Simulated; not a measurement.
# AlH5OSi2: one molecule under many settings

Aim: run AlH5OSi2 under a spread of inputs, and see what each costs and gives.

Computed with an electronic-structure code, Gaussian basis. Level: the settings change from run to run.

### 1 The molecule

The structure was relaxed beforehand with PBE0-D4 in a triple-zeta def2 set.

SMILES `[SiH3][Al]1[O][SiH2]1`, 9 atoms, charge 0, spin multiplicity 1.

Atoms are counted from 1 here; the program's logs count them from 0.

Bond lengths: Si1–Al2 2.450 Å, Si1–H5 1.488 Å, Si1–H6 1.489 Å, Si1–H7 1.487 Å, Al2–O3 1.744 Å, Al2–Si4 2.280 Å, O3–Si4 1.688 Å, Si4–H8 1.490 Å, Si4–H9 1.490 Å. Angles: Al2–Si1–H5 109.6°, Al2–Si1–H6 109.4°, Al2–Si1–H7 111.5°, H5–Si1–H6 108.2°, H5–Si1–H7 109.0°, H6–Si1–H7 109.0°, Si1–Al2–O3 129.7°, Si1–Al2–Si4 177.0°, O3–Al2–Si4 47.3°, Al2–O3–Si4 83.2°, Al2–Si4–O3 49.5°, Al2–Si4–H8 126.2°, Al2–Si4–H9 126.3°, O3–Si4–H8 114.2°, O3–Si4–H9 114.2°, H8–Si4–H9 107.4°.

Coordinates:

```xyz
9

Si   -0.6529    1.7171   -1.3347
Al   -0.1249   -0.1489    0.1628
O     1.3927   -0.9653    0.4343
Si    0.4786   -1.8777    1.5209
H    -1.7638    1.3267   -2.2449
H    -1.1001    2.8864   -0.5293
H     0.5265    2.1128   -2.1502
H     0.4033   -3.3276    1.1870
H     0.9290   -1.7700    2.9369
```

### 2 PBE0-DH/def2-SVPD

Options: unrestricted orbitals, high accuracy.

Contents of in.yaml:

```yaml
crystal:
  periodic: [false, false, false]
  atoms:
    - {symbol: Si, position_ang: [-0.652872, 1.717149, -1.334657]}
    - {symbol: Al, position_ang: [-0.124859, -0.148912, 0.162821]}
    - {symbol: O, position_ang: [1.392711, -0.965349, 0.434276]}
    - {symbol: Si, position_ang: [0.478649, -1.877681, 1.520934]}
    - {symbol: H, position_ang: [-1.763793, 1.326677, -2.244903]}
    - {symbol: H, position_ang: [-1.100139, 2.886408, -0.529326]}
    - {symbol: H, position_ang: [0.526487, 2.112827, -2.150206]}
    - {symbol: H, position_ang: [0.403260, -3.327561, 1.186951]}
    - {symbol: H, position_ang: [0.928955, -1.769958, 2.936910]}
basis:
  gaussian: {orbitals: def2-SVPD}
magnetization: {spin_polarized: true, initial_magnetization: 0}
hamiltonian: {xc: {name: PBE0-DH}}
accuracy: high
output: {forces: true}
```

Run with:

```bash
$ dft run in.yaml --threads 2 --pin off --events-out ev --progress --plain --max-ram 4352MiB
```

The program printed, shortened:

```text
Functional definition: PBE0-DH
  name "PBE0-DH"
  cite "Brémond & Adamo, J. Chem. Phys. 135, 024106 (2011) doi:10.1063/1.3604569"
  cite "Perdew, Burke & Ernzerhof, Phys. Rev. Lett. 77, 3865 (1996) doi:10.1103/PhysRevLett.77.3865"
[...]
2590 factors; integrals over basis functions are off by at most 3.8e-9 eV
[...]
mean field -24456.44515126 eV, -898.7577821349 hartree, gradient 4.1e-8 eV, S^2 0.000000; 0 other end points of the search recorded, 0 dependent functions left out
16 core orbitals not correlated: weight in the atoms' cores, before any rotation towards them, 1.000 or more for the frozen orbitals, at most 0.000 for the correlated occupied ones
reference -24456.44515426 eV, -898.7577822452 hartree; 11, 11 occupied and 108, 108 virtual orbitals, 2590 factors
second order -16.04570054 eV of doubles, -0.00000000 eV of singles
[...]
Total energy: -24458.45086683 eV, -898.8314908225 hartree
Atom 0 at    -0.652872     1.717149    -1.334657 Å, force    -0.019186    -0.001391     0.007447 eV/Å
Atom 1 at    -0.124859    -0.148912     0.162821 Å, force    -0.390724     0.305237    -0.154974 eV/Å
Atom 2 at     1.392711    -0.965349     0.434276 Å, force     0.789660     0.163536    -0.383110 eV/Å
Atom 3 at     0.478649    -1.877681     1.520934 Å, force    -0.366491    -0.487748     0.544422 eV/Å
Atom 4 at    -1.763793     1.326677    -2.244903 Å, force    -0.018106    -0.011745    -0.009215 eV/Å
Atom 5 at    -1.100139     2.886408    -0.529326 Å, force    -0.007540     0.012580     0.018204 eV/Å
Atom 6 at     0.526487     2.112827    -2.150206 Å, force     0.022624    -0.013655     0.003551 eV/Å
Atom 7 at     0.403260    -3.327561     1.186951 Å, force    -0.006305     0.012467    -0.017711 eV/Å
Atom 8 at     0.928955    -1.769958     2.936910 Å, force    -0.003933     0.020717    -0.008614 eV/Å
Dipole moment:    -0.341517     0.237705    -0.110363 e Å
```

Wall time 53 s (2 threads of Arm Neoverse V1, shared host); peak memory 1 GiB.

Largest force 0.893 eV/Å, dipole 2.07 D, ⟨S²⟩ 0.000.

### 3 r2SCAN0/x2c-TZVPPall

Options: charge +1, multiplicity 2, restricted open-shell orbitals, D3(BJ) dispersion.

Edit in.yaml of step 2 so:

```diff
@@ -13,6 +13,6 @@
 basis:
-  gaussian: {orbitals: def2-SVPD}
-magnetization: {spin_polarized: true, initial_magnetization: 0}
-hamiltonian: {xc: {name: PBE0-DH}}
-accuracy: high
+  gaussian: {orbitals: x2c-TZVPPall}
+total_charge: 1
+magnetization: {spin_polarized: false, initial_magnetization: 1}
+hamiltonian: {xc: {name: r2SCAN0}, dispersion: d3bj}
 output: {forces: true}
```

Same command.

The program printed, shortened:

```text
Warning: the engine holds no damping parameters fitted to this dispersion correction and functional, so the run takes those fitted to r2scan0 beside the three-body term, which d3bj leaves out (hamiltonian.dispersion, under Limitations)
Functional definition: r2SCAN0
  name "r2SCAN0"
  cite "Bursch, Neugebauer, Ehlert & Grimme, J. Chem. Phys. 156, 134105 (2022) doi:10.1063/5.0086040"
  cite "Furness, Kaplan, Ning, Perdew & Sun, J. Phys. Chem. Lett. 11, 8208 (2020) doi:10.1021/acs.jpclett.0c02405"
  cite "Furness, Kaplan, Ning, Perdew & Sun, J. Phys. Chem. Lett. 11, 9248 (2020) doi:10.1021/acs.jpclett.0c03077"
  parent r2scan
[...]
1336 factors; their error is unknown
[...]
mean field -24517.24873936 eV, -900.9922727832 hartree, gradient 3.8e-5 eV, S^2 0.750000; 1 other end points of the search recorded, 0 dependent functions left out
[...]
reference -24517.24875402 eV, -900.9922733221 hartree; 27, 26 occupied and 200, 201 virtual orbitals, 1336 factors
Total energy: -24517.31125596 eV, -900.9945702262 hartree
Relativity: scalar
Atom 0 at    -0.652872     1.717149    -1.334657 Å, force    -0.679000     0.900419    -0.589102 eV/Å
Atom 1 at    -0.124859    -0.148912     0.162821 Å, force     0.761123     1.781834    -1.815919 eV/Å
Atom 2 at     1.392711    -0.965349     0.434276 Å, force    -2.523290    -0.400920     1.114190 eV/Å
Atom 3 at     0.478649    -1.877681     1.520934 Å, force     3.058594    -2.169153     1.012946 eV/Å
Atom 4 at    -1.763793     1.326677    -2.244903 Å, force     0.188111    -0.192530     0.273198 eV/Å
Atom 5 at    -1.100139     2.886408    -0.529326 Å, force     0.122802    -0.354059     0.109477 eV/Å
Atom 6 at     0.526487     2.112827    -2.150206 Å, force     0.060893    -0.400298     0.341050 eV/Å
Atom 7 at     0.403260    -3.327561     1.186951 Å, force    -0.492053     0.424731    -0.214597 eV/Å
Atom 8 at     0.928955    -1.769958     2.936910 Å, force    -0.497180     0.409974    -0.231242 eV/Å
Dipole moment:    -0.470302    -0.189530     0.308294 e Å
```

It took 25 s on 2 threads of Arm Neoverse V1, shared host; peak memory 0.98 GiB.

Largest force 3.884 eV/Å.

### 4 SVWN5/aug-cc-pVTZ

This run has charge -1, multiplicity 2, restricted open-shell orbitals, the search for lower states set to light.

Edit in.yaml of step 3 so:

```diff
@@ -13,6 +13,6 @@
 basis:
-  gaussian: {orbitals: x2c-TZVPPall}
-total_charge: 1
+  gaussian: {orbitals: aug-cc-pVTZ}
+total_charge: -1
 magnetization: {spin_polarized: false, initial_magnetization: 1}
-hamiltonian: {xc: {name: r2SCAN0}, dispersion: d3bj}
-output: {forces: true}
+hamiltonian: {xc: {name: SVWN5}}
+scf: {lower_state_search: light}
```

Same command.

The program printed, shortened:

```text
Functional definition: SVWN5
  name "SVWN5"
  cite "Dirac, Proc. Camb. Phil. Soc. 26, 376 (1930) doi:10.1017/S0305004100016108"
  cite "Slater, Phys. Rev. 81, 385 (1951) doi:10.1103/PhysRev.81.385"
  cite "Vosko, Wilk & Nusair, Can. J. Phys. 58, 1200 (1980) doi:10.1139/p80-159"
[...]
1559 factors; their error is unknown
[...]
mean field -24376.66290392 eV, -895.8258386236 hartree, gradient 9.4e-6 eV, S^2 0.750000; 12 other end points of the search recorded, 0 dependent functions left out
reference -24376.66298597 eV, -895.8258416389 hartree; 28, 27 occupied and 283, 284 virtual orbitals, 1559 factors
Total energy: -24376.66298597 eV, -895.8258416389 hartree
```

Run time: 40 s. Hardware: 2 threads of Arm Neoverse V1, shared host; peak memory 1.5 GiB.

### 5 RPBE/x2c-TZVPPall

Set apart from the defaults: multiplicity 3, atoms shaken by 0.08 Å, D3(BJ) dispersion, relativity set to none, high accuracy.

Contents of in.yaml:

```yaml
crystal:
  periodic: [false, false, false]
  atoms:
    - {symbol: Si, position_ang: [-0.539773, 1.664069, -1.325297]}
    - {symbol: Al, position_ang: [-0.032186, -0.011226, 0.112158]}
    - {symbol: O, position_ang: [1.415382, -1.122559, 0.418129]}
    - {symbol: Si, position_ang: [0.434179, -2.068135, 1.531092]}
    - {symbol: H, position_ang: [-1.654839, 1.218070, -2.235048]}
    - {symbol: H, position_ang: [-1.203318, 2.926003, -0.520162]}
    - {symbol: H, position_ang: [0.581448, 2.069951, -2.262355]}
    - {symbol: H, position_ang: [0.193886, -3.310844, 1.233444]}
    - {symbol: H, position_ang: [0.977338, -1.922976, 2.927191]}
basis:
  gaussian: {orbitals: x2c-TZVPPall}
magnetization: {spin_polarized: true, initial_magnetization: 2}
hamiltonian: {xc: {name: RPBE}, dispersion: d3bj, pseudopotentials: {relativity: none}}
accuracy: high
output: {forces: true}
```

Launched as before.

The program printed, shortened:

```text
Functional definition: RPBE
  name "RPBE"
  cite "Hammer, Hansen & Nørskov, Phys. Rev. B 59, 7413 (1999) doi:10.1103/PhysRevB.59.7413"
  cite "Perdew, Burke & Ernzerhof, Phys. Rev. Lett. 77, 3865 (1996) doi:10.1103/PhysRevLett.77.3865"
[...]
3858 factors; integrals over basis functions are off by at most 2.1e-8 eV
[...]
mean field -24472.19587735 eV, -899.3366106426 hartree, gradient 4.3e-8 eV, S^2 2.006188; 4 other end points of the search recorded, 0 dependent functions left out
[...]
reference -24472.19588220 eV, -899.3366108207 hartree; 28, 26 occupied and 199, 201 virtual orbitals, 3858 factors
WARN: the results are in doubt because the basis set is contracted for relativity, which is off
Total energy: -24473.57995156 eV, -899.3874744316 hartree
Atom 0 at    -0.539773     1.664069    -1.325297 Å, force    -0.991328     2.119566    -1.333877 eV/Å
Atom 1 at    -0.032186    -0.011226     0.112158 Å, force     1.279600    -0.607892     1.712466 eV/Å
Atom 2 at     1.415382    -1.122559     0.418129 Å, force    -2.481821    -0.437911     0.748037 eV/Å
Atom 3 at     0.434179    -2.068135     1.531092 Å, force     2.301289     4.754596     0.959693 eV/Å
Atom 4 at    -1.654839     1.218070    -2.235048 Å, force    -0.079228    -0.006512     0.006335 eV/Å
Atom 5 at    -1.203318     2.926003    -0.520162 Å, force     0.880946    -1.219314    -0.700966 eV/Å
Atom 6 at     0.581448     2.069951    -2.262355 Å, force    -0.113772     0.288014     0.160922 eV/Å
Atom 7 at     0.193886    -3.310844     1.233444 Å, force    -0.653478    -4.926301    -1.464759 eV/Å
Atom 8 at     0.977338    -1.922976     2.927191 Å, force    -0.142207     0.035754    -0.087850 eV/Å
Dipole moment:    -0.171510    -0.211230     0.006498 e Å
In doubt: the basis set is contracted for relativity, which is off
```

Wall time 38 s (2 threads of Arm Neoverse V1, shared host); peak memory 1.2 GiB.

Largest force 5.369 eV/Å, dipole 1.31 D, ⟨S²⟩ 2.006. The log holds a warning on this run.

[end of part 1 of 2]
